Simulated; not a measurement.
# Te4Pt3: Zn on a Pt site, part 2 of 3

Aim: put Zn on a Pt site into a supercell of Te4Pt3, relax it, and see where its spin, its levels and any extra charge sit.

DFT PBE, scalar-relativistic, plane waves, PAW. Earlier steps stand in the parts before.

## 4. The neutral defect

input.yaml

```yaml
crystal:
  lattice:
    - [0.0, -6.907419, 1.0e-06]
    - [-11.964, 0.0, 0.0]
    - [0.0, 2.302473, -11.796667]
  atoms:
    - { symbol: Te, position: [0.5469694733, 0.6666884833, 0.6586919537] }
    - { symbol: Te, position: [0.0572906838, 0.8334985423, 0.6646903394] }
    - { symbol: Te, position: [0.5602169605, 0.3317093476, 0.6658262899] }
    - { symbol: Te, position: [0.0574587959, 0.4999784441, 0.6647215055] }
    - { symbol: Te, position: [0.5600118217, 0.0018469167, 0.6657172154] }
    - { symbol: Te, position: [0.0628184151, 0.166721812, 0.6694859816] }
    - { symbol: Te, position: [0.4525519627, 0.6666914886, 0.3410075403] }
    - { symbol: Te, position: [0.9421841359, 0.8335419741, 0.3348151234] }
    - { symbol: Te, position: [0.4393718448, 0.3315545515, 0.3336655313] }
    - { symbol: Te, position: [0.9420275467, 0.499818864, 0.3347026515] }
    - { symbol: Te, position: [0.4395849532, 0.0018689843, 0.3336879952] }
    - { symbol: Te, position: [0.9363827777, 0.1666278138, 0.330317304] }
    - { symbol: Te, position: [0.698344939, 0.6668093214, 0.1201717505], spin: 0.2 }
    - { symbol: Te, position: [0.2139255921, 0.8376341174, 0.1196863361], spin: 0.2 }
    - { symbol: Te, position: [0.7066240665, 0.3337000257, 0.1159887028] }
    - { symbol: Te, position: [0.2135183133, 0.4960158335, 0.1194832481], spin: 0.2 }
    - { symbol: Te, position: [0.7067747961, -0.0001635274, 0.1161230764] }
    - { symbol: Te, position: [0.2054650784, 0.1668069162, 0.1166288317] }
    - { symbol: Te, position: [0.3001582419, 0.6667872837, 0.8790798856], spin: 0.2 }
    - { symbol: Te, position: [0.785237117, 0.8375315348, 0.8797403791], spin: 0.2 }
    - { symbol: Te, position: [0.2923265104, 0.3335827517, 0.8833021255] }
    - { symbol: Te, position: [0.7851304186, 0.4959399615, 0.879702169], spin: 0.2 }
    - { symbol: Te, position: [0.2922486367, -0.0001050242, 0.8833109418] }
    - { symbol: Te, position: [0.7937484738, 0.1666881916, 0.8828883858] }
    - { symbol: Zn, position: [-5.54995e-05, 0.6671302269, 0.0007153339], spin: 0.2 }
    - { symbol: Pt, position: [0.4993976425, 0.833248258, -0.0003611741] }
    - { symbol: Pt, position: [-0.0006115095, 0.3336817096, -0.000359405] }
    - { symbol: Pt, position: [0.4992800088, 0.5004064311, -0.000386899] }
    - { symbol: Pt, position: [-0.0005351274, -9.16688e-05, -0.0002766951] }
    - { symbol: Pt, position: [0.4994353586, 0.1667701176, -0.0003305501] }
    - { symbol: Pt, position: [0.8538825483, 0.6666693786, 0.559664381] }
    - { symbol: Pt, position: [0.35356986, 0.8370157165, 0.5601650732] }
    - { symbol: Pt, position: [0.8578065692, 0.3319840272, 0.5623074081] }
    - { symbol: Pt, position: [0.3536026282, 0.4963154533, 0.560128259] }
    - { symbol: Pt, position: [0.8577698818, 0.0014374119, 0.5622905063] }
    - { symbol: Pt, position: [0.3534306974, 0.1667550423, 0.5608671502] }
    - { symbol: Pt, position: [0.1455218422, 0.6665980249, 0.4396885986] }
    - { symbol: Pt, position: [0.6460700047, 0.8370911621, 0.4392417933] }
    - { symbol: Pt, position: [0.1418527712, 0.331892389, 0.4371173457] }
    - { symbol: Pt, position: [0.6460833675, 0.4962229691, 0.4391930728] }
    - { symbol: Pt, position: [0.1420501705, 0.0014243944, 0.4371406661] }
    - { symbol: Pt, position: [0.6456939998, 0.1667134211, 0.4388735324] }
magnetization:
  spin_polarized: true
basis:
  ecutwfc: 420
  fft_grid_basis: typed
kpoints:
  mp_grid: { grid: [2, 1, 1] }
hamiltonian:
  xc: pbe
  pseudopotentials: { kind: paw }
scf:
  occupations: { method: gaussian, width: 0.05 }
output:
  forces: true
  stress: false
  eigenvalues: true
  bader: true
  write_density: true
  volumetric_format: npy
  populations: true
```

Command:

```
$ dft run input.yaml --threads 8 --pin off --max-ram 16384MiB --backend cpu --events-out ev --progress --plain --runs-dir out
```

The program printed:

```text
Warning: RAYON_NUM_THREADS=8 ignored (pool sized by the plan → 8); use --threads N
Engine: dft, aarch64-unknown-linux-gnu
Pseudopotentials: kind: paw
Pseudopotential: Te, paw, valence charge 16, recommended cutoff 420 eV (normal), Te.paw
Pseudopotential: Zn, paw, valence charge 12, recommended cutoff 420 eV (normal), Zn.paw
Pseudopotential: Pt, paw, valence charge 18, recommended cutoff 420 eV (normal), Pt.paw
Functional definition: PBE
  parameter kappa = 0.804
  parameter beta = 0.06672455060314922
  exchange = pbe_x(kappa = kappa, mu = beta*pi^2/3)
  correlation = pbe_c(beta = beta)
Crystal: 42 atoms, lattice volume = 974.881 Å³
Basis set: ecut = 420 eV, 19017 PW (Γ), exchange–correlation on 96×160×162 points (8 copies of the dense FFT grid, shifted against one another)
Bands: 423, of which v1, the nominal top of the filled ones, is band 351 counted from 1 (350 counted from 0)
Symmetry: 1 space group operations
Space group: P1 (ITA 1), of the structure as read, at distance tolerance 9.9e-5 Å
Magnetic group: BNS 1.1 (UNI 1), of the structure as read, at distance tolerance 9.9e-5 Å
k-points: 2
Non-local potential: Te, projectors of the file, l = 0: 2, l = 1: 2, l = 2: 2, l = 3: 2
Non-local potential: Zn, projectors of the file, l = 0: 2, l = 1: 2, l = 2: 3, l = 3: 1
Non-local potential: Pt, projectors of the file, l = 0: 3, l = 1: 2, l = 2: 2, l = 3: 1
PAW form: soft (Blöchl's): semilocal exchange-correlation on the pseudo side does not see the compensation charge
PAW one-centre angular grid: Te, 590 points (default); XC on 64 Gauss nodes
PAW one-centre angular grid: Zn, 590 points (default); XC on 64 Gauss nodes
PAW one-centre angular grid: Pt, 590 points (default); XC on 64 Gauss nodes
Initial density: superposition of atomic densities (chi_scale 0.1, normalization cell, long waves kept (reshape's long-wave potential 0.27 eV rms))
Starting moments: Σ|m| = 1.4 μB on 7 of 42 sites
Initial wavefunctions: pseudopotential atomic-orbital guess
Functional: x = pbe(κ = 0.804, μ = 0.2195149727645171), c = pbe(β = 0.06672455060314922)
SCF iter   1: F=—  HF=-383748.949001 eV  |F-HF|=—  |Δ(HF+E_count)|=         —  Δρ=3.00e-2 (↑2.88e-2 ↓3.00e-2)  dr2=3.88e1  dr2_m=9.33e-2  M=0.146 μB ∫|m|=0.225 μB  β_m=0.30  ethr=3.10e-3  ⟨swp⟩=6.0  Hψ=6218  notcnv=0  defer=29
Mixer restart at iter 1: flushing history
preconditioner: auto → Kerker (q_TF=auto, 2.583 Å⁻¹)  [metal: Δε(μ)=0.011 eV  Ē_g=8.886 eV  σ=0.050 eV  W_gap=0.12  n_scr=276 (ndim 8)  ℏωp=21.5 eV  f_vac=0.005  D(μ)=32.33/eV (n_scr^D=248)]
spin=Collinear: Kerker preconditioning applied to the charge; magnetization (m = ρ↑ − ρ↓) channel mixes plain (no charge-response kernel on spin).
SCF iter   2: F=—  HF=-383744.817891 eV  |F-HF|=—  |Δ(HF+E_count)|=    4.13e0  Δρ=1.83e-2 (↑1.76e-2 ↓1.83e-2)  dr2=1.57e1  dr2_m=4.74e-2  M=0.028 μB ∫|m|=0.147 μB  β_m=0.48  ethr=3.10e-3  ⟨swp⟩=2.0  Hψ=1978  notcnv=0  defer=250
preconditioner: auto → Resta (q_TF=auto, 2.583 Å⁻¹)  ε∞=6.8  [insulator: Δε(μ)=0.114 eV  Ē_g=8.925 eV  σ=0.050 eV  W_gap=0.89  n_scr=276 (ndim 8)  ℏωp=21.5 eV  f_vac=0.006  D(μ)=6.50/eV (n_scr^D=20)  ε∞_Penn≈6.8]
spin=Collinear: Resta preconditioning applied to the charge; magnetization (m = ρ↑ − ρ↓) channel mixes plain (no charge-response kernel on spin).
SCF iter   3: F=—  HF=-383742.528334 eV  |F-HF|=—  |Δ(HF+E_count)|=    2.29e0  Δρ=5.69e-3 (↑5.47e-3 ↓5.69e-3)  dr2=1.38e0  dr2_m=4.35e-3  M=0.005 μB ∫|m|=0.066 μB  β_m=0.62  ethr=2.24e-3  ⟨swp⟩=2.0  Hψ=2147  notcnv=0  defer=256
SCF iter   4: F=—  HF=-383742.386935 eV  |F-HF|=—  |Δ(HF+E_count)|=   1.41e-1  Δρ=2.16e-3 (↑2.16e-3 ↓2.09e-3)  dr2=3.19e-1  dr2_m=1.25e-4  M=0.002 μB ∫|m|=0.021 μB  β_m=0.61  ethr=1.96e-4  ⟨swp⟩=2.0  Hψ=2536  notcnv=0  defer=256
SCF iter   5: F=—  HF=-383742.374390 eV  |F-HF|=—  |Δ(HF+E_count)|=   1.25e-2  Δρ=8.13e-4 (↑8.13e-4 ↓8.03e-4)  dr2=5.61e-2  dr2_m=4.86e-6  M=0.001 μB ∫|m|=0.009 μB  β_m=0.66  ethr=4.55e-5  ⟨swp⟩=2.0  Hψ=2534  notcnv=0  defer=256
SCF iter   6: F=—  HF=-383742.380228 eV  |F-HF|=—  |Δ(HF+E_count)|=   5.84e-3  Δρ=3.29e-4 (↑3.28e-4 ↓3.29e-4)  dr2=6.76e-3  dr2_m=1.23e-6  M=-0.000 μB ∫|m|=0.003 μB  β_m=0.74  ethr=7.99e-6  ⟨swp⟩=2.0  Hψ=2248  notcnv=0  defer=256
SCF iter   7: F=—  HF=-383742.381239 eV  |F-HF|=—  |Δ(HF+E_count)|=   1.01e-3  Δρ=1.64e-4 (↑1.62e-4 ↓1.64e-4)  dr2=2.12e-3  dr2_m=1.18e-7  M=-0.000 μB ∫|m|=0.001 μB  β_m=0.67  ethr=9.63e-7  ⟨swp⟩=2.0  Hψ=2260  notcnv=0  defer=256
SCF iter   8: F=—  HF=-383742.381308 eV  |F-HF|=—  |Δ(HF+E_count)|=   6.85e-5  Δρ=7.13e-5 (↑7.13e-5 ↓6.91e-5)  dr2=3.65e-4  dr2_m=4.44e-8  M=-0.000 μB ∫|m|=0.001 μB  β_m=0.78  ethr=3.02e-7  ⟨swp⟩=2.0  Hψ=2244  notcnv=0  defer=256
SCF iter   9: F=—  HF=-383742.381535 eV  |F-HF|=—  |Δ(HF+E_count)|=   2.28e-4  Δρ=3.31e-5 (↑3.27e-5 ↓3.31e-5)  dr2=6.26e-5  dr2_m=6.39e-9  M=-0.000 μB ∫|m|=0.000 μB  β_m=0.81  ethr=5.20e-8  ⟨swp⟩=2.0  Hψ=2250  notcnv=0  defer=256
SCF iter  10: F=—  HF=-383742.381572 eV  |F-HF|=—  |Δ(HF+E_count)|=   3.63e-5  Δρ=3.11e-5 (↑3.11e-5 ↓3.08e-5)  dr2=4.14e-5  dr2_m=8.03e-10  M=-0.000 μB ∫|m|=0.000 μB  β_m=0.66  ethr=8.92e-9  ⟨swp⟩=3.0  Hψ=3000  notcnv=0  defer=256
SCF iter  11: F=—  HF=-383742.381564 eV  |F-HF|=—  |Δ(HF+E_count)|=   8.03e-6  Δρ=6.48e-6 (↑6.41e-6 ↓6.48e-6)  dr2=3.60e-6  dr2_m=3.57e-10  M=0.000 μB ∫|m|=0.000 μB  β_m=0.71  ethr=5.90e-9  ⟨swp⟩=2.0  Hψ=2996  notcnv=0  defer=256
SCF iter  12: F=—  HF=-383742.381568 eV  |F-HF|=—  |Δ(HF+E_count)|=   4.04e-6  Δρ=3.25e-6 (↑3.22e-6 ↓3.25e-6)  dr2=1.08e-6  dr2_m=5.12e-11  M=0.000 μB ∫|m|=0.000 μB  β_m=0.80  ethr=5.13e-10  ⟨swp⟩=2.0  Hψ=2248  notcnv=0  defer=256
SCF iter  13: F=—  HF=-383742.381568 eV  |F-HF|=—  |Δ(HF+E_count)|=   6.72e-7  Δρ=2.29e-6 (↑2.28e-6 ↓2.29e-6)  dr2=4.94e-7  dr2_m=1.28e-11  M=-0.000 μB ∫|m|=0.000 μB  β_m=0.75  ethr=1.53e-10  ⟨swp⟩=2.0  Hψ=2250  notcnv=0  defer=256
SCF iter  14: F=—  HF=-383742.381568 eV  |F-HF|=—  |Δ(HF+E_count)|=   1.86e-9  Δρ=1.11e-6 (↑1.11e-6 ↓1.11e-6)  dr2=1.27e-7  dr2_m=3.98e-12  M=-0.000 μB ∫|m|=0.000 μB  β_m=0.78  ethr=7.04e-11  ⟨swp⟩=2.0  Hψ=2248  notcnv=0  defer=256
SCF iter  15: F=-383742.381568 eV  HF=-383742.381568 eV  |F-HF|=1.15e-8  |Δ(HF+E_count)|=   1.57e-9  Δρ=4.73e-7 (↑4.73e-7 ↓4.70e-7)  dr2=2.21e-8  dr2_m=5.52e-13  M=-0.000 μB ∫|m|=0.000 μB  ethr=1.42e-11  ⟨swp⟩=11.5  Hψ=7846  notcnv=0
SCF 1 converged in 15 iterations: F = -383742.381568 eV  dr2 = 2.21e-8
WARN: the starting moments were not kept: the SCF closed with an absolute magnetisation of 4.7e-6 μB, where they sum to 1.4 μB in size (7 sites). That is at most 0.1 of that sum. Measured as dr2_m measures the in/out step, that magnetisation stands 1.6e-13 eV from none, at or under the dr2_threshold of 1.0e-7 eV: it is no larger than a step whose dr2_m would equal this threshold. The system may hold no moment; this SCF shows only that its start led to no more than that. To try another start: raise the starting moments (crystal.atoms[].spin, magnetization.per_species, magnetization.initial_magnetization, or on a non-collinear deck that types none of these the spinor_matrix: blocks that start its atoms; where the total moment is fixed, keep their sum and leave initial_magnetization as it is; typed ones take the place of any that the run laid by itself, positive ones on a crystal's lanthanoids without a Hubbard term where scf.initial_density.shell_occupations: [] is typed) or, if the notice of its spin-set hold's release reads "site moments contracting" or "site moments show no strong build", lengthen the hold (scf.mixing.spin_hold: { on: { confirm: 4 } }). Each may lead to a state that holds a moment. A second SCF, from the converged charge density, with the starting moments and any scf.initial_density.shell_occupations laid on it anew, would have followed, and was not run: the deck does not ask for one (magnetization.retry_lost_moments is false, the default). To let it run, set magnetization.retry_lost_moments: true and run the deck again, where that key's refused combinations let it; where memory then withholds it, that run's warning says so.
SCF converged after 15 iterations
Magnetization: -0.0000 μB (351.0000 up, 351.0000 down)
Absolute magnetization: 0.0000 μB (∫|ρ↑−ρ↓|, with the PAW one-centre terms)
Spin contamination: 0.0000 ħ² per cell (⟨S²⟩ above its minimum at these occupations)
Per-site moments (μB) at R_I (Å): [(1.9905013687634065e-8, 1.0703946357522973), (2.733195132374451e-8, 1.0719783664528613), (3.498399601291616e-9, 1.071974815012656), (2.868483111413814e-8, 1.0718647319094825), (4.749619970408258e-9, 1.0721116523885785), (2.7243763285165563e-9, 1.0707547110326376), (2.1688077439635782e-8, 1.0703017582222039), (2.857121807395465e-8, 1.071256996803506), (3.5826095935995913e-9, 1.071588275161421), (2.8027183653225892e-8, 1.071035120110661), (4.255746433367471e-9, 1.0716314140178946), (2.53790502424767e-9, 1.0707423057964058), (-1.7590461100379183e-7, 1.1060589681991255), (-1.272502998273402e-7, 1.0962751641608268), (3.4343886353142015e-8, 1.1013463905557175), (-1.2979878400660839e-7, 1.0963719207527376), (3.529572544398058e-8, 1.101336105318271), (1.0755463794001404e-7, 1.1063207106168902), (-1.7909538098499035e-7, 1.1060501996329226), (-1.2947754864689496e-7, 1.096645199046836), (3.4254465282302525e-8, 1.1017388389808382), (-1.3100075625249648e-7, 1.0967317341257414), (3.524181172253216e-8, 1.1016067575235764), (1.0669021369699996e-7, 1.106567422444249), (3.681233313348117e-8, 1.1332492217143877), (6.61202182057278e-8, 1.0962751641608268), (3.3977110366305634e-8, 1.1013463905557175), (6.70981005876603e-8, 1.0963719207527376), (3.4887021630706884e-8, 1.101336105318271), (-1.1834439814442626e-8, 1.1063207106168902), (1.2203377170581592e-8, 1.0810884996457415), (-2.6552372894737348e-8, 1.0703946357522973), (-1.2624898176980999e-8, 1.071974815012656), (-2.6974766563875954e-8, 1.0705975463325537), (-1.3217200431597088e-8, 1.0721116523885785), (-2.9429062101264825e-9, 1.0707547110326376), (1.1700209512345263e-8, 1.0810518071639694), (-2.6343494668644144e-8, 1.0703017582222039), (-1.2897340190383452e-8, 1.071588275161421), (-2.6437914593729158e-8, 1.0704989970926542), (-1.3853436421988117e-8, 1.0716314140178946), (-3.1831335840032673e-9, 1.0707423057964058)]
Free energy (F): -383742.381568 eV
Harris-Foulkes:  -383742.381568 eV  (|F-HF|=1.15e-8)
Internal energy: -383742.371313 eV  (E = F + TS)
E sigma→0 (E₀):  -383742.376441 eV
Entropy (-TS):   -0.010256 eV (-0.244 meV/atom)
Fermi energy:    14.116014 eV
--- Per-component energies (eV) ---
  E_band       = -9369.214940
  E_kinetic    = 15356.496104
  E_local      = -69460.919119  (includes V_loc(G=0)·N_el)
  E_nonlocal   = -3443.977208
  E_hartree    = 35175.678014
  E_xc         = -7594.374876
  E_vxc        = -7732.513462  (∫ρ·V_xc dr)
  E_paw        = -274452.887487  (= ΣΔE_a)
  E_vpaw       = -14439.656265  (= ΣTr[D̂ρ^β])
  E_aug_tail   = -0.001306  (compensation charges beyond the density's cutoff)
  E_ewald      = -79322.385434
  E_smearing   = -0.010256  (= −TS)
  E_closure    = -0.000000  (closes the sum)
  Σ components = -383742.381568   (vs F -383742.381568, Δ=0.00e0)
--- Forces (eV/Å), atoms counted from 1 ---
  atom   1  Te     0.00197548     0.00459036     0.01469413
  atom   2  Te    -0.00256637    -0.00616368     0.00910998
  atom   3  Te    -0.00210474     0.00322589    -0.00065542
  atom   4  Te     0.00995318    -0.00221179     0.00969130
  atom   5  Te     0.01164768    -0.00096075    -0.00176208
  atom   6  Te     0.00030149     0.00331886    -0.00214075
  atom   7  Te     0.00298139    -0.01136524    -0.00374334
  atom   8  Te    -0.00047125    -0.00530177     0.00038417
  atom   9  Te    -0.00765396    -0.00069649     0.00427397
  atom  10  Te     0.00414719    -0.00871148    -0.00051606
  atom  11  Te     0.00985711     0.00179176     0.00403311
  atom  12  Te    -0.00290088    -0.00836075     0.01579592
  atom  13  Te     0.00152953     0.01794704    -0.00578822
  atom  14  Te    -0.00325444     0.00663217    -0.00434008
  atom  15  Te     0.00365170    -0.00107308    -0.00441202
  atom  16  Te    -0.00314161     0.00193546    -0.00754974
  atom  17  Te    -0.00852204     0.00193423     0.00355510
  atom  18  Te     0.00000799     0.00073681     0.00197243
  atom  19  Te    -0.00366810    -0.00963441    -0.00479760
  atom  20  Te     0.00684173    -0.00426879    -0.00858817
  atom  21  Te    -0.00450380     0.00663528     0.00338721
  atom  22  Te    -0.02242677    -0.00891948    -0.01247484
  atom  23  Te    -0.00343639     0.00258086     0.00308644
  atom  24  Te    -0.00449119     0.01187179     0.00602978
  atom  25  Zn     0.01678691     0.00604126     0.03117823
  atom  26  Pt     0.00405098    -0.00614577     0.00079698
  atom  27  Pt     0.00766253    -0.00736795    -0.00139511
  atom  28  Pt     0.01111290    -0.00857489     0.00034270
  atom  29  Pt     0.00625428    -0.01020414    -0.00329960
  atom  30  Pt     0.00539407    -0.00825530    -0.00705067
  atom  31  Pt    -0.00162690    -0.00074678    -0.00273702
  atom  32  Pt    -0.00909453    -0.00172906    -0.00881931
  atom  33  Pt     0.00600786    -0.00000658    -0.00102899
  atom  34  Pt     0.00837806    -0.00375341    -0.00792327
  atom  35  Pt    -0.00884899    -0.00046194     0.00138473
  atom  36  Pt    -0.00117563    -0.00303884     0.01032611
  atom  37  Pt    -0.00770005     0.00943022    -0.00159728
  atom  38  Pt    -0.01245234     0.01125207     0.00165964
  atom  39  Pt    -0.00427037     0.00667301    -0.00705997
  atom  40  Pt     0.00429879     0.01355804    -0.00038156
  atom  41  Pt    -0.00545132     0.01120792    -0.00965918
  atom  42  Pt    -0.00307895    -0.00341080    -0.01397931
  max |Σ_I F_I| component: 2.34e-6 eV/Å
--- Band table (eV) ---
[... 4 lines left out ...]
--- Löwdin populations: 42 sites ---
  site symbol       q [e]    m [muB]
     0     Te     15.8776     0.0000
     1     Te     15.9083     0.0000
     2     Te     15.8757     0.0000
     3     Te     15.9085     0.0000
     4     Te     15.8757     0.0000
     5     Te     15.9384     0.0000
     6     Te     15.8785     0.0000
     7     Te     15.9085     0.0000
     8     Te     15.8756     0.0000
     9     Te     15.9083     0.0000
    10     Te     15.8752     0.0000
    11     Te     15.9384    -0.0000
    12     Te     16.1511    -0.0000
    13     Te     16.1667    -0.0000
    14     Te     15.9477     0.0000
    15     Te     16.1659    -0.0000
    16     Te     15.9478     0.0000
    17     Te     15.9640     0.0000
    18     Te     16.1497    -0.0000
    19     Te     16.1651    -0.0000
    20     Te     15.9471     0.0000
    21     Te     16.1637    -0.0000
    22     Te     15.9474     0.0000
    23     Te     15.9635     0.0000
    24     Zn     10.8980     0.0000
    25     Pt     17.7527     0.0000
    26     Pt     17.7607     0.0000
    27     Pt     17.7527     0.0000
    28     Pt     17.7607     0.0000
    29     Pt     17.7817    -0.0000
    30     Pt     17.8983     0.0000
    31     Pt     17.8820    -0.0000
    32     Pt     17.9003    -0.0000
    33     Pt     17.8818    -0.0000
    34     Pt     17.9002    -0.0000
    35     Pt     17.9131     0.0000
    36     Pt     17.8982     0.0000
    37     Pt     17.8818    -0.0000
    38     Pt     17.9001    -0.0000
    39     Pt     17.8818    -0.0000
    40     Pt     17.8999    -0.0000
    41     Pt     17.9126     0.0000
  spilling = 0.005833 (of n_electrons = 702.000000)
--- Bader charges: 42 sites ---
  site symbol  charge [e]  shift [e]    m [muB]
     0     Te      0.4107     0.0014     0.0000
     1     Te      0.3789     0.0012     0.0000
     2     Te      0.4063     0.0012     0.0000
     3     Te      0.3788     0.0012     0.0000
     4     Te      0.4065     0.0012     0.0000
     5     Te      0.3444     0.0012     0.0000
     6     Te      0.4110     0.0014     0.0000
     7     Te      0.3792     0.0012     0.0000
     8     Te      0.4066     0.0012     0.0000
     9     Te      0.3793     0.0012     0.0000
    10     Te      0.4070     0.0012     0.0000
    11     Te      0.3452     0.0012     0.0000
    12     Te      0.0574     0.0010     0.0000
    13     Te      0.0516     0.0010     0.0000
    14     Te      0.2664     0.0004     0.0000
    15     Te      0.0522     0.0010     0.0000
    16     Te      0.2663     0.0004     0.0000
    17     Te      0.2533     0.0004     0.0000
    18     Te      0.0577     0.0009     0.0000
    19     Te      0.0519     0.0010     0.0000
    20     Te      0.2669     0.0004     0.0000
    21     Te      0.0524     0.0010     0.0000
    22     Te      0.2667     0.0004     0.0000
    23     Te      0.2541     0.0004     0.0000
    24     Zn      0.4252     0.0042     0.0000
    25     Pt     -0.4742     0.0009     0.0000
    26     Pt     -0.4695     0.0009     0.0000
    27     Pt     -0.4742     0.0009     0.0000
    28     Pt     -0.4693     0.0009     0.0000
    29     Pt     -0.4823     0.0008     0.0000
    30     Pt     -0.3777     0.0010     0.0000
    31     Pt     -0.3846     0.0014     0.0000
    32     Pt     -0.3812     0.0012     0.0000
    33     Pt     -0.3845     0.0014     0.0000
    34     Pt     -0.3813     0.0012     0.0000
    35     Pt     -0.3930     0.0012     0.0000
    36     Pt     -0.3781     0.0010     0.0000
    37     Pt     -0.3849     0.0014     0.0000
    38     Pt     -0.3815     0.0013     0.0000
    39     Pt     -0.3850     0.0014     0.0000
    40     Pt     -0.3814     0.0013     0.0000
    41     Pt     -0.3934     0.0012     0.0000
  estimated error of the sums over rays = 3.8e-4 e
```

Wall time 1.8 min (8 threads of Arm Neoverse V1, shared host); peak memory 5.9 GiB.

Density of the defect cell less that of the perfect one in a lattice plane of the grid's cell (edges 6.91 and 12.02 Å, at 0.667 of the third edge), which holds Te and Zn and Pt.

Ten even steps from ' ' (-4.03 e/Å³) to '@' (27.18 e/Å³):
```
    ......................  
......    ..................
............................
............................
............................
..............      ........
..............::............
............................
............................
............................
............................
............................
..............::............
..........      ............
............................
............................
............................
....................    ....
    ......................  
@@  ......................  
```
Columns run along the first of these edges and rows up along the second, over one cell in 14 and 20 even steps from the bottom left corner. Atoms in the plane (fractional): Te at (0.55, 0.66), Te at (0.45, 0.34), Te at (0.70, 0.12), Te at (0.30, 0.88), Zn at (1.00, 0.00), Pt at (0.85, 0.56), Pt at (0.15, 0.44).

(Continued in part 3 of 3.)
